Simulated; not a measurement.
# CH2OSSe: one molecule under many settings

How do the results and run time of CH2OSSe respond when the settings are drawn wide?

Method: the settings change from run to run; program: unnamed code, Gaussian basis.

### 1 The geometry

The structure was relaxed beforehand with PBE0-D4 in a triple-zeta def2 set.

SMILES `OC(=S)[SeH]`, 6 atoms, charge 0, spin multiplicity 1.

Atoms are counted from 1 here; the program's logs count them from 0.

Bond lengths: O1–C2 1.329 Å, O1–H5 0.971 Å, C2–S3 1.623 Å, C2–Se4 1.887 Å, Se4–H6 1.472 Å. Angles: C2–O1–H5 106.6°, O1–C2–S3 125.1°, O1–C2–Se4 112.8°, S3–C2–Se4 122.1°, C2–Se4–H6 95.5°.

As a file:

```xyz
6

O     0.7608    0.1443   -0.7533
C     0.1224   -0.2597    0.3396
S     0.7641   -1.1912    1.5041
Se   -1.6562    0.3664    0.4211
H     1.6574   -0.2248   -0.7039
H    -1.6063    1.1009   -0.8537
```

### 2 HSE06/cc-pVTZ

Set apart from the defaults: atoms shaken by 0.03 Å, D3(BJ) dispersion.

in.yaml reads:

```yaml
crystal:
  periodic: [false, false, false]
  atoms:
    - {symbol: O, position_ang: [0.790022, 0.156638, -0.746908]}
    - {symbol: C, position_ang: [0.180796, -0.286330, 0.299285]}
    - {symbol: S, position_ang: [0.766530, -1.255901, 1.513506]}
    - {symbol: Se, position_ang: [-1.665252, 0.362989, 0.409947]}
    - {symbol: H, position_ang: [1.736187, -0.279354, -0.619816]}
    - {symbol: H, position_ang: [-1.648641, 1.166749, -0.911989]}
basis:
  gaussian: {orbitals: cc-pVTZ}
hamiltonian: {xc: {name: HSE06}, dispersion: d3bj}
```

The run is started by

```bash
dft run in.yaml --threads 2 --pin off --events-out ev --progress --plain --max-ram 4352MiB
```

Standard output:

```text
Functional definition: HSE06
  name "HSE06"
  cite "Heyd, Scuseria & Ernzerhof, J. Chem. Phys. 118, 8207 (2003) doi:10.1063/1.1564060"
  cite "Krukau, Vydrov, Izmaylov & Scuseria, J. Chem. Phys. 125, 224106 (2006) doi:10.1063/1.2404663"
  cite "Heyd & Scuseria, J. Chem. Phys. 120, 7274 (2004) doi:10.1063/1.1668634"
  cite "Ernzerhof & Perdew, J. Chem. Phys. 109, 3313 (1998) doi:10.1063/1.476928"
  cite "Perdew, Burke & Ernzerhof, Phys. Rev. Lett. 77, 3865 (1996) doi:10.1103/PhysRevLett.77.3865"
  parent pbe
  parameter a = 0.25
  parameter omega = 0.11/bohr
  # The whole range is PBE's own exchange, as in plane waves. The composition of these papers is wPBEh.
  exchange = pbe_x - a*pbe_x_sr(omega) + a*exact_x_sr(omega)
  correlation = pbe_c
1163 factors; their error is unknown
74 factors; integrals over basis functions are off by at most 6.5e-7 eV
mean field evaluation 1: about -79285.4715 eV, gradient 3.9e1 eV
mean field evaluation 2: about -79278.9192 eV, gradient 6.8e1 eV
mean field evaluation 4: about -79288.2727 eV, gradient 4.1e0 eV
mean field evaluation 8: about -79288.3244 eV, gradient 1.8e-1 eV
mean field evaluation 16: about -79288.6892 eV, gradient 2.0e-4 eV
mean field -79288.68916509 eV, -2913.8055830132 hartree, gradient 3.5e-5 eV, S^2 0.000000; 0 other end points of the search recorded, 0 dependent functions left out
reference -79288.68919761 eV, -2913.8055842084 hartree; 33, 33 occupied and 132, 132 virtual orbitals, 1163 factors
Total energy: -79288.79933771 eV, -2913.8096317825 hartree
```

It took 3.7 s on 2 threads of Arm Neoverse V1, shared host; peak memory 0.42 GiB.

### 3 HSE06/def2-TZVPD

This run has D3(BJ) with three-body dispersion.

in.yaml reads:

```yaml
crystal:
  periodic: [false, false, false]
  atoms:
    - {symbol: O, position_ang: [0.760779, 0.144346, -0.753348]}
    - {symbol: C, position_ang: [0.122376, -0.259657, 0.339584]}
    - {symbol: S, position_ang: [0.764055, -1.191206, 1.504054]}
    - {symbol: Se, position_ang: [-1.656150, 0.366370, 0.421132]}
    - {symbol: H, position_ang: [1.657361, -0.224767, -0.703898]}
    - {symbol: H, position_ang: [-1.606322, 1.100914, -0.853724]}
basis:
  gaussian: {orbitals: def2-TZVPD}
hamiltonian: {xc: {name: HSE06}, dispersion: d3bjatm}
output: {forces: true}
```

Same command.

Standard output:

```text
Functional definition: HSE06
  name "HSE06"
  cite "Heyd, Scuseria & Ernzerhof, J. Chem. Phys. 118, 8207 (2003) doi:10.1063/1.1564060"
  cite "Krukau, Vydrov, Izmaylov & Scuseria, J. Chem. Phys. 125, 224106 (2006) doi:10.1063/1.2404663"
  cite "Heyd & Scuseria, J. Chem. Phys. 120, 7274 (2004) doi:10.1063/1.1668634"
  cite "Ernzerhof & Perdew, J. Chem. Phys. 109, 3313 (1998) doi:10.1063/1.476928"
  cite "Perdew, Burke & Ernzerhof, Phys. Rev. Lett. 77, 3865 (1996) doi:10.1103/PhysRevLett.77.3865"
  parent pbe
  parameter a = 0.25
  parameter omega = 0.11/bohr
  # The whole range is PBE's own exchange, as in plane waves. The composition of these papers is wPBEh.
  exchange = pbe_x - a*pbe_x_sr(omega) + a*exact_x_sr(omega)
  correlation = pbe_c
1228 factors; their error is unknown
100 factors; integrals over basis functions are off by at most 2.7e-5 eV
mean field evaluation 1: about -79283.4091 eV, gradient 4.7e1 eV
mean field evaluation 2: about -79272.2504 eV, gradient 8.5e1 eV
mean field evaluation 4: about -79287.4043 eV, gradient 6.1e0 eV
mean field evaluation 8: about -79287.5153 eV, gradient 2.2e-1 eV
mean field evaluation 16: about -79287.8360 eV, gradient 5.9e-4 eV
mean field -79287.83597221 eV, -2913.7742287534 hartree, gradient 2.8e-5 eV, S^2 0.000000; 0 other end points of the search recorded, 0 dependent functions left out
the calculation of the forces begins
reference -79287.83603499 eV, -2913.7742310605 hartree; 33, 33 occupied and 165, 165 virtual orbitals, 1228 factors
Total energy: -79287.94695804 eV, -2913.7783074071 hartree
Atom 0 at     0.760779     0.144346    -0.753348 Å, force     0.002869     0.006574    -0.012988 eV/Å
Atom 1 at     0.122376    -0.259657     0.339584 Å, force    -0.025788     0.012012    -0.003763 eV/Å
Atom 2 at     0.764055    -1.191206     1.504054 Å, force     0.012477    -0.021306     0.028071 eV/Å
Atom 3 at    -1.656150     0.366370     0.421132 Å, force    -0.013628    -0.000156     0.008940 eV/Å
Atom 4 at     1.657361    -0.224767    -0.703898 Å, force     0.024963    -0.001584    -0.013343 eV/Å
Atom 5 at    -1.606322     1.100914    -0.853724 Å, force    -0.000893     0.004460    -0.006918 eV/Å
Dipole moment:    -0.005058     0.227590    -0.381813 e Å
```

It took 7.5 s on 2 threads of Arm Neoverse V1, shared host; peak memory 0.59 GiB.

Largest force 0.037 eV/Å, dipole 2.14 D.

### 4 B2GP-PLYP/pcseg-2

Set apart from the defaults: charge +1, multiplicity 2, density fitting with cc-pVTZ-jkfit.

Edit in.yaml of step 3 so:

```diff
@@ -10,4 +10,6 @@
 basis:
-  gaussian: {orbitals: def2-TZVPD}
-hamiltonian: {xc: {name: HSE06}, dispersion: d3bjatm}
+  gaussian: {orbitals: pcseg-2, fitting: {mean_field: cc-pVTZ-jkfit}}
+total_charge: 1
+magnetization: {spin_polarized: true, initial_magnetization: 1}
+hamiltonian: {xc: {name: B2GP-PLYP}}
 output: {forces: true}
```

Launched as before.

Standard output:

```text
Functional definition: B2GP-PLYP
  name "B2GP-PLYP"
  cite "Karton, Tarnopolsky, Lamère, Schatz & Martin, J. Phys. Chem. A 112, 12868 (2008) doi:10.1021/jp801805p"
  cite "Becke, Phys. Rev. A 38, 3098 (1988) doi:10.1103/PhysRevA.38.3098"
  cite "Lee, Yang & Parr, Phys. Rev. B 37, 785 (1988) doi:10.1103/PhysRevB.37.785"
  parameter a = 0.65
  parameter c = 0.36
  exchange = (1 - a)*b88_x + a*exact_x
  correlation = (1 - c)*lyp_c + c*(mp2_os + mp2_ss)
546 factors; integrals over basis functions are off by at most 9.1e-1 eV
mean field evaluation 1: about -79255.4652 eV, gradient 4.5e1 eV
mean field evaluation 2: about -79255.4661 eV, gradient 4.5e1 eV
mean field evaluation 4: about -79263.3609 eV, gradient 7.7e0 eV
mean field evaluation 8: about -79263.7714 eV, gradient 3.9e-1 eV
mean field evaluation 16: about -79263.7782 eV, gradient 5.7e-3 eV
mean field evaluation 32: about -79263.7782 eV, gradient 2.2e-5 eV
mean field evaluation 64: about -79259.4932 eV, gradient 8.8e0 eV
mean field -79263.98678519 eV, -2912.8977872958 hartree, gradient 5.3e-6 eV, S^2 0.760445; 7 other end points of the search recorded, 0 dependent functions left out
16 core orbitals not correlated: weight in the atoms' cores, before any rotation towards them, 1.000 or more for the frozen orbitals, at most 0.000 for the correlated occupied ones
reference -79263.98689102 eV, -2912.8977911851 hartree; 17, 16 occupied and 132, 133 virtual orbitals, 546 factors
second order -23.19280720 eV of doubles, -0.00000000 eV of singles
the calculation of the forces begins
Total energy: -79272.33630161 eV, -2913.2046263649 hartree
Atom 0 at     0.760779     0.144346    -0.753348 Å, force     0.365882    -0.861389     1.222700 eV/Å
Atom 1 at     0.122376    -0.259657     0.339584 Å, force    -1.563440     1.922471    -2.249685 eV/Å
Atom 2 at     0.764055    -1.191206     1.504054 Å, force     0.632364    -0.955350     1.210652 eV/Å
Atom 3 at    -1.656150     0.366370     0.421132 Å, force     0.055317    -0.241366     0.372906 eV/Å
Atom 4 at     1.657361    -0.224767    -0.703898 Å, force     0.196707     0.304704    -0.641705 eV/Å
Atom 5 at    -1.606322     1.100914    -0.853724 Å, force     0.313169    -0.169070     0.085131 eV/Å
Dipole moment:     0.677789    -0.230646    -0.044506 e Å
```

Wall time 55 s (2 threads of Arm Neoverse V1, shared host); peak memory 0.5 GiB.

Largest force 3.347 eV/Å, ⟨S²⟩ 0.760.

### 5 wB97M-V/aug-pcseg-2

This run has atoms shaken by 0.03 Å, finite nuclei, the search for lower states set to full.

in.yaml reads:

```yaml
crystal:
  periodic: [false, false, false]
  atoms:
    - {symbol: O, position_ang: [0.691530, 0.122907, -0.747106]}
    - {symbol: C, position_ang: [0.141065, -0.271758, 0.321878]}
    - {symbol: S, position_ang: [0.741481, -1.255719, 1.524421]}
    - {symbol: Se, position_ang: [-1.650363, 0.326673, 0.433984]}
    - {symbol: H, position_ang: [1.648426, -0.282729, -0.779709]}
    - {symbol: H, position_ang: [-1.612844, 1.076432, -0.895370]}
basis:
  gaussian: {orbitals: aug-pcseg-2, nuclear_model: gaussian}
hamiltonian: {xc: {name: wB97M-V}}
scf: {lower_state_search: full}
```

Launched as before.

Standard output:

```text
Functional definition: wB97M-V
  name "wB97M-V"
  cite "Mardirossian & Head-Gordon, J. Chem. Phys. 144, 214110 (2016) doi:10.1063/1.4952647"
  cite "Becke, J. Chem. Phys. 107, 8554 (1997) doi:10.1063/1.475007"
  cite "Vydrov & Van Voorhis, J. Chem. Phys. 133, 244103 (2010) doi:10.1063/1.3521275"
  # Of w^i u^j: cxij and so on, Table III.
  parameter omega = 0.3/bohr
  parameter cx = 0.15
  parameter cx01 = 1.007
  parameter cx10 = 0.259
  parameter css00 = 0.443
  parameter css04 = -1.437
  parameter css10 = -4.535
  parameter css20 = -3.390
  parameter css43 = 4.278
  parameter cos00 = 1.000
  parameter cos10 = 1.358
  parameter cos20 = 2.924
  parameter cos21 = -8.812
  parameter cos60 = -1.390
  parameter cos61 = 9.142
  parameter b = 6.0
  parameter c = 0.01
  gx(w, u) = 1 - cx + cx01*u + cx10*w
  gss(w, u) = css00 + css04*u^4 + css10*w + css20*w^2 + css43*w^4*u^3
  gos(w, u) = cos00 + cos10*w + (cos20 + cos21*u)*w^2 + (cos60 + cos61*u)*w^6
  exchange = spin_sum(e_x_unif_sr(omega)*gx(b97_w, b97_u_x)) + cx*exact_x_sr(omega) + exact_x_lr(omega)
  correlation = spin_sum(e_c_pw_mod_same_spin*gss(b97_w, b97_u_same))
      + integral(e_c_pw_mod_opposite_spin*gos(b97_w_opposite, b97_u_opposite)) + vv10(b, c)
1292 factors; their error is unknown
432 factors; integrals over basis functions are off by at most 2.7e-5 eV
mean field evaluation 1: about -79295.5085 eV, gradient 3.5e1 eV
mean field evaluation 2: about -79295.8017 eV, gradient 3.7e1 eV
mean field evaluation 4: about -79297.8315 eV, gradient 1.8e0 eV
mean field evaluation 8: about -79297.8436 eV, gradient 8.7e-2 eV
mean field evaluation 16: about -79298.0830 eV, gradient 1.3e-4 eV
mean field -79298.08299730 eV, -2914.1507999797 hartree, gradient 4.5e-5 eV, S^2 0.000000; 0 other end points of the search recorded, 0 dependent functions left out
reference -79298.08307317 eV, -2914.1508027676 hartree; 33, 33 occupied and 214, 214 virtual orbitals, 1292 factors
Total energy: -79298.08307317 eV, -2914.1508027676 hartree
```

It took 24 s on 2 threads of Arm Neoverse V1, shared host; peak memory 0.77 GiB.

(Part 1 of 2 ends here.)
